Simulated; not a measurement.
# Ti3Si: scans of the energy surface

This session takes Ti3Si and sets out to measure how stiffly atom 1 (Ti) is held and map the energy as every Ti atom is pushed off its site.

Program: an electronic-structure code. Level of theory: DFT PBEsol, scalar-relativistic, plane waves, PAW. These are calculated values, not measurements.

1 further run of the same task is left out (set aside as unsound or not needed). Runs told in other sessions of the task aren't counted.

### 1 The starting structure

It takes space group P6_3/mmc (No. 194, hexagonal). The conventional cell has a = 5.584 Å, b = 5.584 Å, c = 4.473 Å, α = 90.00°, β = 90.00°, γ = 120.00°. Around Ti (site symmetry mm2) lie 8 Ti at 2.71 to 2.87 Å and 4 Si at 2.73 to 2.79 Å. Around Si (site symmetry -6m2) lie 12 Ti at 2.73 to 2.79 Å.

Coordinates:

```xyz
8
Lattice="5.5838 0.0000 0.0000 -2.7919 4.8357 0.0000 0.0000 0.0000 4.4732" Properties=species:S:1:pos:R:3 pbc="T T T"
Ti    1.4372    0.8298    3.3549
Ti    4.1466    0.8298    3.3549
Ti    2.7919    3.1762    3.3549
Ti    1.3547    4.0060    1.1183
Ti   -1.3547    4.0060    1.1183
Ti    0.0000    1.6595    1.1183
Si    0.0000    3.2238    3.3549
Si    2.7919    1.6119    1.1183
```

It goes back to an entry of the Materials Project, which need not be the stable form.

This cell was relaxed beforehand with the same method: volume 15.10 Å³/atom, gap on the mesh none (metal).

### 2 Zero of energy

Reference values: F = -16090.5525 eV; pressure 0.02 GPa; largest force 0.006 eV/Å; gap on the mesh none (metal). It was computed beforehand with the settings of the runs below.

### 3 Next: a one-atom displacement scan

Atom 1 (Ti) is moved by x along the Cartesian unit vector (0.000, 1.000, 0.000); the cell and all other atoms stay fixed. Forces below are components along that vector, summed over the moved atoms. In a periodic cell its images move with it.

### 4 At x = -0.300 Å

The input, input.yaml:

```yaml
crystal:
  lattice:
    - [5.5838061708, 0.0, 0.0]
    - [-2.7919030854, 4.8357179938, 0.0]
    - [0.0, 0.0, 4.4732147126]
  atoms:
    - { symbol: Ti, position: [0.3121567532, 0.1095496087, 0.75] }
    - { symbol: Ti, position: [0.8284120341, 0.1715879659, 0.75] }
    - { symbol: Ti, position: [0.8284120341, 0.6568240682, 0.75] }
    - { symbol: Ti, position: [0.6568240682, 0.8284120341, 0.25] }
    - { symbol: Ti, position: [0.1715879659, 0.8284120341, 0.25] }
    - { symbol: Ti, position: [0.1715879659, 0.3431759318, 0.25] }
    - { symbol: Si, position: [0.3333333333, 0.6666666667, 0.75] }
    - { symbol: Si, position: [0.6666666667, 0.3333333333, 0.25] }
basis:
  ecutwfc: 420
kpoints:
  mp_grid: { grid: [12, 12, 10] }
hamiltonian:
  xc: pbesol
scf:
  occupations: { method: gaussian, width: 0.15 }
output:
  forces: true
  stress: true
  eigenvalues: true
```

Launch:

```
> dft run input.yaml --threads 2 --pin off --max-ram 5120MiB --backend cpu --events-out ev --progress --plain --runs-dir out
```

Standard output (excerpt; [...] marks lines left out):

```text
Warning: RAYON_NUM_THREADS=2 ignored (pool sized by the plan → 2); use --threads N
[...]
Pseudopotentials: kind: paw
Pseudopotential: Ti, paw, valence charge 12, recommended cutoff 420 eV (normal), Ti.paw
Pseudopotential: Si, paw, valence charge 4, recommended cutoff 420 eV (normal), Si.paw
Functional definition: PBEsol
[...]
Crystal: 8 atoms, lattice volume = 120.784 Å³
Basis set: ecut = 420 eV, 2355 PW (Γ), exchange–correlation on 80×80×60 points (8 copies of the dense FFT grid, shifted against one another)
Bands: 48, of which v1, the nominal top of the filled ones, is band 40 counted from 1 (39 counted from 0)
Symmetry: 2 space group operations
Space group: Pm (ITA 6), of the structure as read, at distance tolerance 4.9e-5 Å
k-points: 444 of 1440 (time reversal used)
[...]
SCF iter   1: F=—  HF=-16090.197693 eV  |F-HF|=—  |Δ(HF+E_count)|=         —  Δρ=8.26e-3  dr2=6.70e-2  ethr=1.77e-3  ⟨swp⟩=6.1  Hψ=84595  notcnv=0
[...]
SCF iter   7: F=-16090.173899 eV  HF=-16090.173899 eV  |F-HF|=8.93e-9  |Δ(HF+E_count)|=   4.55e-8  Δρ=2.83e-6  dr2=1.28e-8  ethr=1.25e-10  ⟨swp⟩=7.6  Hψ=77058  notcnv=0
[...]
SCF converged after 7 iterations
Free energy (F): -16090.173899 eV
[...]
E sigma→0 (E₀):  -16090.136580 eV
Entropy (-TS):   -0.074638 eV (-9.330 meV/atom)
Fermi energy:    14.075325 eV
[...]
--- Forces (eV/Å), atoms counted from 1 ---
  atom   1  Ti    -0.11407159     2.60248733     0.00000000
  atom   2  Ti    -0.09195830    -0.44621248     0.00000000
  atom   3  Ti    -0.16609889    -1.09019681     0.00000000
  atom   4  Ti    -0.04900442     0.47546481     0.00000000
  atom   5  Ti    -0.06142030    -0.40262501     0.00000000
  atom   6  Ti     0.27125536    -0.09130201     0.00000000
  atom   7  Si     0.39965915    -0.83785237     0.00000000
  atom   8  Si    -0.18837428    -0.20975012     0.00000000
[...]
--- Stress (GPa, compression-positive) ---
       -1.491585      -1.300530       0.000000
       -1.300530       3.877516       0.000000
        0.000000       0.000000       0.908758
  P = ⅓ Tr σ = 1.0982 GPa (10.982 kbar)
--- Band table (eV; the first three rows and the last of 444) ---
[...]
```

Run time: 3.9 min. Hardware: 2 threads of Arm Neoverse N1, shared host; peak memory 1.8 GiB.

### 5 Point x = 0.200 Å

Changes to input.yaml since step 4:

```diff
@@ -6,3 +6,3 @@
   atoms:
-    - { symbol: Ti, position: [0.3121567532, 0.1095496087, 0.75] }
+    - { symbol: Ti, position: [0.3638553842, 0.2129468707, 0.75] }
     - { symbol: Ti, position: [0.8284120341, 0.1715879659, 0.75] }
@@ -26 +26,5 @@
   eigenvalues: true
+  write_density: true
+  write_potential: true
+  elf: true
+  volumetric_format: npy
```

Launch:

```
> dft run input.yaml --threads 2 --pin off --max-ram 5120MiB --backend cpu --events-out ev --progress --plain --runs-dir out
```

Standard output:

```text
Warning: RAYON_NUM_THREADS=2 ignored (pool sized by the plan → 2); use --threads N
Engine: dft, aarch64-unknown-linux-gnu
[... 4 set-up lines as earlier in the session ...]
  exchange = pbesol_x
  correlation = pbesol_c
Crystal: 8 atoms, lattice volume = 120.784 Å³
Basis set: ecut = 420 eV, 2355 PW (Γ), exchange–correlation on 80×80×60 points (8 copies of the dense FFT grid, shifted against one another)
Bands: 48, of which v1, the nominal top of the filled ones, is band 40 counted from 1 (39 counted from 0)
[... 2 set-up lines as earlier in the session ...]
k-points: 444 of 1440 (time reversal used)
Non-local potential: Ti, projectors of the file, l = 0: 3, l = 1: 2, l = 2: 3, l = 3: 1
Non-local potential: Si, projectors of the file, l = 0: 2, l = 1: 2, l = 2: 2
PAW form: soft (Blöchl's): semilocal exchange-correlation on the pseudo side does not see the compensation charge
PAW frozen core: Ti, regenerated for the run's functional, and the local potential with it (the file was generated under x = pbe(κ = 0.804, μ = 0.2195149727645171), c = pbe(β = 0.06672455060314922))
PAW frozen core: Si, regenerated for the run's functional, and the local potential with it (the file was generated under x = pbe(κ = 0.804, μ = 0.2195149727645171), c = pbe(β = 0.06672455060314922))
PAW one-centre angular grid: Ti, 590 points (default); XC on 64 Gauss nodes
PAW one-centre angular grid: Si, 110 points (default); XC on 64 Gauss nodes
Initial density: superposition of atomic densities (neutral atoms: chi_scale 0, normalization atom), corrected by the library's trained network
Initial wavefunctions: pseudopotential atomic-orbital guess
Functional: x = pbesol(κ = 0.804, μ = 0.12345679012345678), c = pbesol(β = 0.046)
SCF iter   1: F=—  HF=-16090.415550 eV  |F-HF|=—  |Δ(HF+E_count)|=         —  Δρ=8.32e-3  dr2=7.09e-2  ethr=1.77e-3  ⟨swp⟩=6.2  Hψ=84194  notcnv=0
preconditioner: auto → Kerker (q_TF=auto, 2.547 Å⁻¹)  [metal: Δε(μ)=0.002 eV  Ē_g=3.783 eV  σ=0.150 eV  W_gap=0.01  n_scr=26 (ndim 8)  ℏωp=19.1 eV  f_vac=0.000  D(μ)=5.91/eV (n_scr^D=58)]
SCF iter   2: F=—  HF=-16090.395194 eV  |F-HF|=—  |Δ(HF+E_count)|=   2.04e-2  Δρ=3.85e-3  dr2=1.68e-2  ethr=8.87e-5  ⟨swp⟩=2.0  Hψ=32933  notcnv=0  defer=123
SCF iter   3: F=—  HF=-16090.390624 eV  |F-HF|=—  |Δ(HF+E_count)|=   4.57e-3  Δρ=8.88e-4  dr2=1.40e-3  ethr=2.10e-5  ⟨swp⟩=2.0  Hψ=26622  notcnv=0  defer=123
SCF iter   4: F=—  HF=-16090.390303 eV  |F-HF|=—  |Δ(HF+E_count)|=   3.21e-4  Δρ=1.72e-4  dr2=6.30e-5  ethr=1.75e-6  ⟨swp⟩=2.0  Hψ=28321  notcnv=0  defer=123
SCF iter   5: F=—  HF=-16090.390160 eV  |F-HF|=—  |Δ(HF+E_count)|=   1.43e-4  Δρ=4.35e-5  dr2=2.95e-6  ethr=7.88e-8  ⟨swp⟩=2.0  Hψ=28513  notcnv=0  defer=125
SCF iter   6: F=—  HF=-16090.390159 eV  |F-HF|=—  |Δ(HF+E_count)|=   4.00e-7  Δρ=1.55e-5  dr2=3.36e-7  ethr=3.69e-9  ⟨swp⟩=2.0  Hψ=27911  notcnv=0  defer=127
SCF iter   7: F=-16090.390159 eV  HF=-16090.390159 eV  |F-HF|=2.20e-8  |Δ(HF+E_count)|=   6.70e-8  Δρ=3.97e-6  dr2=2.75e-8  ethr=1.25e-10  ⟨swp⟩=11.6  Hψ=134555  notcnv=0
SCF 1 converged in 7 iterations: F = -16090.390159 eV  dr2 = 2.75e-8
SCF converged after 7 iterations
Free energy (F): -16090.390159 eV
Harris-Foulkes:  -16090.390159 eV  (|F-HF|=2.20e-8)
Internal energy: -16090.321115 eV  (E = F + TS)
E sigma→0 (E₀):  -16090.355637 eV
Entropy (-TS):   -0.069044 eV (-8.631 meV/atom)
Fermi energy:    14.099247 eV
--- Per-component energies (eV) ---
  E_band       = -814.861767
  E_kinetic    = 1732.688285
  E_local      = -5125.998439  (includes V_loc(G=0)·N_el)
  E_nonlocal   = 109.032783
  E_hartree    = 2167.472984
  E_xc         = -697.227340
  E_vxc        = -832.960131  (∫ρ·V_xc dr)
  E_paw        = -7135.784309  (= ΣΔE_a)
  E_vpaw       = -1032.568716  (= ΣTr[D̂ρ^β])
  E_aug_tail   = 0.000687  (compensation charges beyond the density's cutoff)
  E_ewald      = -7141.405192
  E_core_change = 0.899427  (= ΣΔE_core)
  E_smearing   = -0.069044  (= −TS)
  E_closure    = 0.000000  (closes the sum)
  Σ components = -16090.390159   (vs F -16090.390159, Δ=0.00e0)
--- Forces (eV/Å), atoms counted from 1 ---
  atom   1  Ti    -0.01330368    -1.65129774     0.00000000
  atom   2  Ti     0.06821564     0.31284077     0.00000000
  atom   3  Ti     0.26888282     0.75140276     0.00000000
  atom   4  Ti     0.02023124    -0.33655847     0.00000000
  atom   5  Ti    -0.00774242     0.37852107     0.00000000
  atom   6  Ti    -0.22460640     0.02620460     0.00000000
  atom   7  Si    -0.22496253     0.41909056     0.00000000
  atom   8  Si     0.11330309     0.09980622     0.00000000
  max |Σ_I F_I| component: 1.78e-5 eV/Å
--- Stress (GPa, compression-positive) ---
        1.604215       0.212613       0.000000
        0.212613      -0.082629       0.000000
        0.000000       0.000000       0.114245
  P = ⅓ Tr σ = 0.5453 GPa (5.453 kbar)
--- Band table (eV; the first three rows and the last of 444) ---
  k-point 0: bands = ["-42.3055", "-42.2086", "-42.1423", "-42.1160", "-42.1146", "-42.0393", "-19.0136", "-18.9853", "-18.8564", "-18.8536", "-18.8344", "-18.7696", "-18.7617", "-18.7354", "-18.6985", "-18.5594", "-18.4684", "-18.3595", "-18.3251", "-18.3176", "-18.2352", "-18.2160", "-18.1936", "-18.1023", "4.3386", "6.3382", "10.4848", "10.7693", "10.8543", "11.1141", "11.1600", "11.3578", "11.9218", "12.1402", "12.3331", "12.3945", "12.6703", "12.7194", "13.4895", "13.9201", "14.4592", "14.6251", "14.6414", "14.7231", "14.7954", "15.7211", "15.9442", "16.0141"]
  k-point 1: bands = ["-42.3025", "-42.2089", "-42.1426", "-42.1166", "-42.1147", "-42.0410", "-19.0123", "-18.9829", "-18.8789", "-18.8738", "-18.8306", "-18.7840", "-18.7790", "-18.7005", "-18.6642", "-18.5552", "-18.4594", "-18.3616", "-18.3310", "-18.3252", "-18.2351", "-18.2160", "-18.1938", "-18.1027", "4.4059", "6.3112", "10.5375", "10.7882", "10.8737", "11.0547", "11.1989", "11.2437", "11.8039", "12.3725", "12.3820", "12.4262", "12.6013", "12.6388", "13.5102", "13.9767", "14.4319", "14.6439", "14.6904", "14.6985", "14.8371", "15.7362", "15.8995", "16.0184"]
  k-point 2: bands = ["-42.2937", "-42.2106", "-42.1440", "-42.1197", "-42.1124", "-42.0460", "-19.0086", "-18.9782", "-18.9164", "-18.9099", "-18.8194", "-18.8171", "-18.8048", "-18.6375", "-18.5988", "-18.5418", "-18.4417", "-18.3825", "-18.3480", "-18.3343", "-18.2349", "-18.2166", "-18.1946", "-18.1038", "4.5993", "6.2307", "10.5782", "10.5873", "10.8695", "10.9339", "11.4248", "11.4585", "11.6389", "12.3113", "12.3727", "12.4972", "12.5549", "12.8417", "13.5561", "14.0858", "14.3600", "14.5602", "14.7004", "14.7948", "14.9551", "15.6236", "15.8533", "16.0178"]
  k-point 443: bands = ["-42.2301", "-42.1993", "-42.1724", "-42.1626", "-42.0983", "-42.0650", "-18.9723", "-18.9581", "-18.8144", "-18.7864", "-18.7576", "-18.7374", "-18.6538", "-18.6398", "-18.6382", "-18.6272", "-18.5566", "-18.4896", "-18.3636", "-18.3430", "-18.3368", "-18.3215", "-18.2154", "-18.1189", "6.0798", "6.0869", "9.2034", "9.2503", "10.9645", "10.9659", "11.4630", "11.4919", "11.8158", "11.8842", "13.4653", "13.5326", "13.5535", "13.6280", "13.7092", "13.7884", "14.1083", "14.1501", "14.6595", "14.7146", "15.1238", "15.2390", "15.5340", "15.5548"]
```

It took 5.3 min on 2 threads of Arm Neoverse N1, shared host; peak memory 1.8 GiB.

Density in a lattice plane of the grid's cell (edges 5.58 and 5.58 Å, at 0.250 of the third edge), which holds Ti and Si.

Values in e/Å³, 12 rows by 12 columns:
```
0.20 0.98 5.09 5.69 1.25 0.23 0.23 1.44 5.62 5.08 0.82 0.20
0.44 5.09 9.87 6.52 0.78 0.26 0.67 6.41 9.90 5.06 0.48 0.21
0.88 5.68 6.52 1.41 0.32 0.32 1.41 6.53 5.69 0.87 0.25 0.25
0.46 1.25 0.77 0.32 0.29 0.32 0.68 1.27 0.54 0.25 0.24 0.25
0.22 0.23 0.26 0.32 0.32 0.25 0.23 0.22 0.24 0.30 0.30 0.24
0.19 0.23 0.68 1.42 0.67 0.23 0.19 0.26 0.37 0.41 0.37 0.27
0.22 1.44 6.42 6.53 1.27 0.22 0.27 0.37 0.25 0.26 0.38 0.27
0.46 5.61 9.90 5.68 0.55 0.25 0.38 0.26 0.07 0.26 0.37 0.25
0.87 5.07 5.07 0.87 0.25 0.30 0.41 0.26 0.26 0.41 0.30 0.25
0.43 0.83 0.49 0.24 0.24 0.30 0.37 0.38 0.37 0.30 0.24 0.24
0.20 0.20 0.21 0.24 0.24 0.24 0.26 0.27 0.25 0.25 0.24 0.21
0.17 0.19 0.43 0.87 0.46 0.21 0.19 0.22 0.46 0.87 0.44 0.20
```
Columns run along the first of these edges and rows up along the second, over one cell in 12 and 12 even steps from the bottom left corner. Atoms in the plane (fractional): Ti at (0.66, 0.83), Ti at (0.17, 0.83), Ti at (0.17, 0.34), Si at (0.67, 0.33).

ELF in the same plane.

Ten even steps from ' ' (0.06) to '@' (0.76):
```
::....==**####**==....::....::==**##%%**--  ..::
....++##**++**%%++........--**##++++%%##--....::
..++##==  ..**%%==..::..::**##--  ::%%##::..::..
--####::..==##++::::::::==##++....**%%==..::--..
==####**####++::--++--::++####**####==..--==--..
::++####**==::==****--::==######++::..--++++::..
  ::----::::==####**--::::----..  ..==**##**::  
      ..::--==++====::....    ..::++%%@@%%##==..
::........::::::::........::--++##%%@@@@@@%%**--
--::....--++++++--....::--++##%%%%%%%%@@@@%%##++
::..::++######%%++..  --**%%%%##**++++**%%%%##++
  ::**##==--**%%==....++%%%%**==::::::++%%%%##--
  ++##--  ..**##::  --##@@##==--==--::**%%%%++..
::##**--::++##--..--**@@@@**--------++%%@@##--  
==##%%##%%%%==..::**@@@@@@**--::--**@@@@@@**::..
--++##**++--..--**%%@@@@@@##****##@@@@@@%%++::..
....::....::==**####%%@@@@%%%%%%@@@@%%##**++--..
..  ....::--========++##%%%%%%##**++======----..
::::::::............::==****++--..........::::::
--::..  ..--==--..  ..::--::..  ..--==--......::
```
Columns run along the first of these edges and rows up along the second, over one cell in 24 and 20 even steps from the bottom left corner. Atoms in the plane (fractional): Ti at (0.66, 0.83), Ti at (0.17, 0.83), Ti at (0.17, 0.34), Si at (0.67, 0.33).

Both are smooth fields of the valence electrons: close to the nuclei they are not physical.

The highest ELF values outside the cores: 0.77 beside Si, off the lines to its neighbours, 1.0 Å from Si; 0.77 on the Si–Ti line, 0.9 Å from Si; 0.75 between the atoms, 2.0 Å from Ti.

(Continued in part 2 of 2.)
